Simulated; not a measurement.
**Ionising americium step by step, Am⁷²⁺ to Am⁹⁴⁺**

The task here is to estimate one member of a computed series from the others.

The numbers are computed with a radial shooting solver on a logarithmic mesh, Libxc functionals (scalar-relativistic Kohn-Sham, PBE, spin-polarised, spherical densities, finite nucleus; open shells are filled with parallel spins first), except any that are marked as measured or tabulated.

## The atom as given

- element: americium (Z = 95)
- charges: 72 to 94
- first configuration: [Ar] 3d5
- last configuration: 1s1

The outer shells:

Am⁷²⁺
```
[Ar] core
3d [↑ ][↑ ][↑ ][↑ ][↑ ]
```

Am⁹⁴⁺
```
1s [↑ ]
```

The first run:

Input:

```text
Z 95
configuration [Ar] 3d5
relativity scalar-relativistic
functional pbe,pbe
spin polarised
nucleus finite rms 5.9048 fm
c 137.035999084
```

Steps of the session up to this table: Am⁷²⁺, [Ar] 3d5.

One of the session's tables, all rows but one given; the rest of the session is left out.

From the orbitals of this run (lengths in bohr):

| level | <r> | outermost maximum (interpolated) | 90 % within | nodes |
| --- | --- | --- | --- | --- |
| 2p up | 0.05101 | 0.0395 | 0.0834 | 0 |
| 2p down | 0.05096 | 0.0395 | 0.0833 | 0 |
| 3s up | 0.1357 | 0.127 | 0.198 | 2 |
| 3s down | 0.1359 | 0.127 | 0.199 | 2 |
| 3p up | 0.1386 | 0.130 | 0.206 | 1 |
| 3p down | 0.1389 | 0.130 | 0.207 | 1 |
| 3d up | ? | ? | ? | ? |
| 3d down | 0.1249 | 0.105 | 0.191 | 0 |

Q: Estimate the row for 3d up from the others.

As computed: <r>: 0.1246; outermost maximum (interpolated): 0.105; 90 % within: 0.190; nodes: 0. In the column «<r>» it lies between 2p up (0.05101) and 3d down (0.1249).

Limits of these values: Open shells are spherical and high-spin; term and fine-structure splittings are not resolved.

Timing: 23 timed runs behind this needed 0.04 to 0.14 s of wall time each (median 0.11 s), on one thread (processor not recorded).
